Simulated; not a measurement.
# WO2Me2 (C₂H₆O₂W): single points with varied inputs

How do the results and run time of WO2Me2 (C₂H₆O₂W) respond when the settings are drawn wide?

Method: the settings change from run to run; program: unnamed code, Gaussian basis.

**1. The relaxed structure**

The geometry comes from an earlier relaxation with PBE0-D4/def2-SVP; it is a stationary point, not always the lowest conformer. W takes a core potential in def2 sets; no spin-orbit term is included.

11 atoms, charge 0, spin multiplicity 1.

Atoms are counted from 1 here; the program's logs count them from 0.

Bond lengths: W1–O2 1.702 Å, W1–O3 1.702 Å, W1–C4 2.107 Å, W1–C8 2.107 Å, C4–H5 1.102 Å, C4–H6 1.105 Å, C4–H7 1.104 Å, C8–H9 1.105 Å, C8–H10 1.104 Å, C8–H11 1.102 Å. Angles: O2–W1–O3 109.9°, O2–W1–C4 108.5°, O2–W1–C8 108.4°, O3–W1–C4 108.4°, O3–W1–C8 108.5°, C4–W1–C8 113.1°, W1–C4–H5 112.3°, W1–C4–H6 109.5°, W1–C4–H7 109.7°, H5–C4–H6 108.0°, H5–C4–H7 108.0°, H6–C4–H7 109.3°, W1–C8–H9 109.5°, W1–C8–H10 109.7°, W1–C8–H11 112.2°, H9–C8–H10 109.3°, H9–C8–H11 108.0°, H10–C8–H11 108.0°.

**2. BHLYP/def2-SVPD**

Contents of in.yaml:

```yaml
crystal:
  periodic: [false, false, false]
  atoms:
    - {symbol: W, position_ang: [0.645946, 0.001903, 0.448241]}
    - {symbol: O, position_ang: [0.655036, -0.003174, 2.150669]}
    - {symbol: O, position_ang: [2.243835, 0.012853, -0.139200]}
    - {symbol: C, position_ang: [-0.316990, 1.757298, -0.209227]}
    - {symbol: H, position_ang: [0.179467, 2.669007, 0.160436]}
    - {symbol: H, position_ang: [-1.359749, 1.764503, 0.155036]}
    - {symbol: H, position_ang: [-0.316079, 1.791053, -1.313014]}
    - {symbol: C, position_ang: [-0.299580, -1.759376, -0.218589]}
    - {symbol: H, position_ang: [-0.325421, -1.768774, -1.322912]}
    - {symbol: H, position_ang: [-1.332317, -1.797543, 0.170696]}
    - {symbol: H, position_ang: [0.225852, -2.667759, 0.117864]}
basis:
  gaussian: {orbitals: def2-SVPD}
hamiltonian: {xc: {name: BHLYP}}
scf: {omitted_lower_state_checks: [starts]}
output: {forces: true}
```

Started as:

```
$ dft run in.yaml --threads 4 --pin off --events-out ev --progress --plain --max-ram 3916MiB
```

Standard output, cut to the lines that bear on the results:

```text
Functional definition: BHLYP
  name "BHLYP"
  cite "Becke, J. Chem. Phys. 98, 1372 (1993) doi:10.1063/1.464304"
  cite "Becke, Phys. Rev. A 38, 3098 (1988) doi:10.1103/PhysRevA.38.3098"
  cite "Lee, Yang & Parr, Phys. Rev. B 37, 785 (1988) doi:10.1103/PhysRevB.37.785"
[...]
1640 factors; integrals over basis functions are off by at most 1.3e-3 eV
[...]
mean field -8081.95061392 eV, -297.0062069185 hartree, gradient 3.7e-5 eV, S^2 0.000000; 0 other end points of the search recorded, 0 dependent functions left out
[...]
reference -8081.95082657 eV, -297.0062147333 hartree; 24, 24 occupied and 145, 145 virtual orbitals, 1640 factors
Total energy: -8081.95082657 eV, -297.0062147333 hartree
Atom 0 at     0.645946     0.001903     0.448241 Å, force     0.597170     0.006524     0.412039 eV/Å
Atom 1 at     0.655036    -0.003174     2.150669 Å, force    -0.079363     0.002283    -0.331038 eV/Å
Atom 2 at     2.243835     0.012853    -0.139200 Å, force    -0.339352    -0.006179     0.042109 eV/Å
Atom 3 at    -0.316990     1.757298    -0.209227 Å, force    -0.212923     0.334374    -0.140192 eV/Å
Atom 4 at     0.179467     2.669007     0.160436 Å, force    -0.138110    -0.268034    -0.101939 eV/Å
Atom 5 at    -1.359749     1.764503     0.155036 Å, force     0.272853     0.006655    -0.109243 eV/Å
Atom 6 at    -0.316079     1.791053    -1.313014 Å, force    -0.013731    -0.004800     0.292939 eV/Å
Atom 7 at    -0.299580    -1.759376    -0.218589 Å, force    -0.204364    -0.337364    -0.149648 eV/Å
Atom 8 at    -0.325421    -1.768774    -1.322912 Å, force    -0.005790    -0.006285     0.296554 eV/Å
Atom 9 at    -1.332317    -1.797543     0.170696 Å, force     0.270543     0.005381    -0.116618 eV/Å
Atom 10 at     0.225852    -2.667759     0.117864 Å, force    -0.146934     0.267444    -0.094963 eV/Å
Dipole moment:    -0.723732    -0.002595    -0.502145 e Å
Checks for a lower state left out: starts
```

It took 2.1 s on 4 threads of Intel Xeon 6975P-C, shared host.

Largest force 0.726 eV/Å, dipole 4.23 D.

**3. BHLYP/def2-TZVP**

in.yaml: that of step 2 with these lines changed.

```diff
@@ -15,3 +15,3 @@
 basis:
-  gaussian: {orbitals: def2-SVPD}
+  gaussian: {orbitals: def2-TZVP}
 hamiltonian: {xc: {name: BHLYP}}
```

Same command.

Standard output, cut to the lines that bear on the results:

```text
Functional definition: BHLYP
  name "BHLYP"
  cite "Becke, J. Chem. Phys. 98, 1372 (1993) doi:10.1063/1.464304"
  cite "Becke, Phys. Rev. A 38, 3098 (1988) doi:10.1103/PhysRevA.38.3098"
  cite "Lee, Yang & Parr, Phys. Rev. B 37, 785 (1988) doi:10.1103/PhysRevB.37.785"
[...]
1523 factors; their error is unknown
[...]
mean field -8089.65564895 eV, -297.2893617332 hartree, gradient 1.2e-5 eV, S^2 0.000000; 0 other end points of the search recorded, 0 dependent functions left out
[...]
reference -8089.65583605 eV, -297.2893686090 hartree; 24, 24 occupied and 176, 176 virtual orbitals, 1523 factors
Total energy: -8089.65583605 eV, -297.2893686090 hartree
Atom 0 at     0.645946     0.001903     0.448241 Å, force     0.952299     0.007748     0.658437 eV/Å
Atom 1 at     0.655036    -0.003174     2.150669 Å, force    -0.112364     0.002985    -0.618052 eV/Å
Atom 2 at     2.243835     0.012853    -0.139200 Å, force    -0.619737    -0.008018     0.111667 eV/Å
Atom 3 at    -0.316990     1.757298    -0.209227 Å, force    -0.350799     0.550535    -0.234741 eV/Å
Atom 4 at     0.179467     2.669007     0.160436 Å, force    -0.258684    -0.491232    -0.191812 eV/Å
Atom 5 at    -1.359749     1.764503     0.155036 Å, force     0.519345     0.015699    -0.204585 eV/Å
Atom 6 at    -0.316079     1.791053    -1.313014 Å, force    -0.022661    -0.002334     0.558211 eV/Å
Atom 7 at    -0.299580    -1.759376    -0.218589 Å, force    -0.340216    -0.554192    -0.244908 eV/Å
Atom 8 at    -0.325421    -1.768774    -1.322912 Å, force    -0.008285    -0.014867     0.560726 eV/Å
Atom 9 at    -1.332317    -1.797543     0.170696 Å, force     0.515715     0.003933    -0.218309 eV/Å
Atom 10 at     0.225852    -2.667759     0.117864 Å, force    -0.274613     0.489743    -0.176634 eV/Å
Dipole moment:    -0.708514    -0.002555    -0.491582 e Å
Checks for a lower state left out: starts
```

Run time: 1.9 s. Hardware: 4 threads of Intel Xeon 6975P-C, shared host.

Largest force 1.158 eV/Å, dipole 4.14 D.

**4. BHLYP/def2-mTZVPP**

This run has D3(BJ) dispersion.

in.yaml: that of step 3 with these lines changed.

```diff
@@ -15,5 +15,4 @@
 basis:
-  gaussian: {orbitals: def2-TZVP}
-hamiltonian: {xc: {name: BHLYP}}
+  gaussian: {orbitals: def2-mTZVPP}
+hamiltonian: {xc: {name: BHLYP}, dispersion: d3bj}
 scf: {omitted_lower_state_checks: [starts]}
-output: {forces: true}
```

Launched as before.

Standard output:

```text
Functional definition: BHLYP
  name "BHLYP"
  cite "Becke, J. Chem. Phys. 98, 1372 (1993) doi:10.1063/1.464304"
  cite "Becke, Phys. Rev. A 38, 3098 (1988) doi:10.1103/PhysRevA.38.3098"
  cite "Lee, Yang & Parr, Phys. Rev. B 37, 785 (1988) doi:10.1103/PhysRevB.37.785"
  parameter a = 0.5
  exchange = (1 - a)*b88_x + a*exact_x
  correlation = lyp_c
these checks for a lower state are left out or cut short: starts
1639 factors; their error is unknown
mean field evaluation 1: about -8071.9127 eV, gradient 9.5e1 eV
mean field evaluation 2: about -7987.2324 eV, gradient 2.4e2 eV
mean field evaluation 4: about -8088.1696 eV, gradient 1.0e1 eV
mean field evaluation 8: about -8088.4210 eV, gradient 1.9e-1 eV
mean field evaluation 16: about -8088.4211 eV, gradient 4.3e-5 eV
mean field -8088.42106624 eV, -297.2439916555 hartree, gradient 4.3e-5 eV, S^2 0.000000; 0 other end points of the search recorded, 0 dependent functions left out
reference -8088.42124980 eV, -297.2439984015 hartree; 24, 24 occupied and 128, 128 virtual orbitals, 1639 factors
Total energy: -8088.80471874 eV, -297.2580906249 hartree
Checks for a lower state left out: starts
```

It took 0.9 s on 4 threads of Intel Xeon 6975P-C, shared host.

**5. SPW92/def2-TZVP**

in.yaml: that of step 4 with these lines changed.

```diff
@@ -15,4 +15,5 @@
 basis:
-  gaussian: {orbitals: def2-mTZVPP}
-hamiltonian: {xc: {name: BHLYP}, dispersion: d3bj}
+  gaussian: {orbitals: def2-TZVP}
+hamiltonian: {xc: {name: SPW92}}
 scf: {omitted_lower_state_checks: [starts]}
+output: {forces: true}
```

Launched as before.

Standard output, cut to the lines that bear on the results:

```text
Functional definition: SPW92
  name "SPW92"
  cite "Dirac, Proc. Camb. Phil. Soc. 26, 376 (1930) doi:10.1017/S0305004100016108"
  cite "Slater, Phys. Rev. 81, 385 (1951) doi:10.1103/PhysRev.81.385"
  cite "Perdew & Wang, Phys. Rev. B 45, 13244 (1992) doi:10.1103/PhysRevB.45.13244"
[...]
1250 factors; their error is unknown
[...]
mean field -8045.28071997 eV, -295.6586131719 hartree, gradient 2.5e-5 eV, S^2 0.000000; 0 other end points of the search recorded, 0 dependent functions left out
[...]
reference -8045.28076083 eV, -295.6586146733 hartree; 24, 24 occupied and 176, 176 virtual orbitals, 1250 factors
Total energy: -8045.28076083 eV, -295.6586146733 hartree
Atom 0 at     0.645946     0.001903     0.448241 Å, force    -0.794249     0.001368    -0.553254 eV/Å
Atom 1 at     0.655036    -0.003174     2.150669 Å, force     0.032722     0.000077     0.516541 eV/Å
Atom 2 at     2.243835     0.012853    -0.139200 Å, force     0.493876    -0.000354    -0.149621 eV/Å
Atom 3 at    -0.316990     1.757298    -0.209227 Å, force     0.103032    -0.222980     0.073345 eV/Å
Atom 4 at     0.179467     2.669007     0.160436 Å, force     0.003952     0.014475     0.004317 eV/Å
Atom 5 at    -1.359749     1.764503     0.155036 Å, force     0.000308    -0.009387     0.027415 eV/Å
Atom 6 at    -0.316079     1.791053    -1.313014 Å, force     0.025680    -0.011936    -0.010059 eV/Å
Atom 7 at    -0.299580    -1.759376    -0.218589 Å, force     0.103753     0.221897     0.069941 eV/Å
Atom 8 at    -0.325421    -1.768774    -1.322912 Å, force     0.026136     0.009377    -0.006746 eV/Å
Atom 9 at    -1.332317    -1.797543     0.170696 Å, force     0.000692     0.011501     0.026899 eV/Å
Atom 10 at     0.225852    -2.667759     0.117864 Å, force     0.004096    -0.014038     0.001222 eV/Å
Dipole moment:    -0.633839    -0.002224    -0.439787 e Å
Checks for a lower state left out: starts
```

It took 0.85 s on 4 threads of Intel Xeon 6975P-C, shared host.

Largest force 0.968 eV/Å, dipole 3.71 D.

**6. The runs in one table**

| level | charge | multiplicity | geometry | functions | energy (eV) | time |
| --- | --- | --- | --- | --- | --- | --- |
| BHLYP/def2-SVPD | 0 | 1 | relaxed | 169 | -8081.951 | 2.1 s |
| BHLYP/def2-TZVP | 0 | 1 | relaxed | 200 | -8089.656 | 1.9 s |
| BHLYP/def2-mTZVPP | 0 | 1 | relaxed | 152 | -8088.805 | 0.9 s |
| SPW92/def2-TZVP | 0 | 1 | relaxed | 200 | -8045.281 | 0.85 s |

**7. Outcome**

```
                                         quantity                    value
                                             runs                        4
                                         quickest  SPW92/def2-TZVP, 0.85 s
                                          slowest   BHLYP/def2-SVPD, 2.1 s
spread of total energies, same state and geometry                  44.4 eV
                  dipole, same state and geometry           3.71 to 4.23 D
```

BHLYP/def2-SVPD took 2 times as long as SPW92/def2-TZVP. The jobs differ in tasks and options as well as level. The totals spread over 44 eV; they can't be compared across methods or bases. At the PBE0-D4/def2-SVP geometry and in the same state, the sound runs without point charges leave forces up to 1.16 eV/Å (BHLYP/def2-TZVP). At that geometry and state the dipole changes by 14 % between the lowest and highest value.
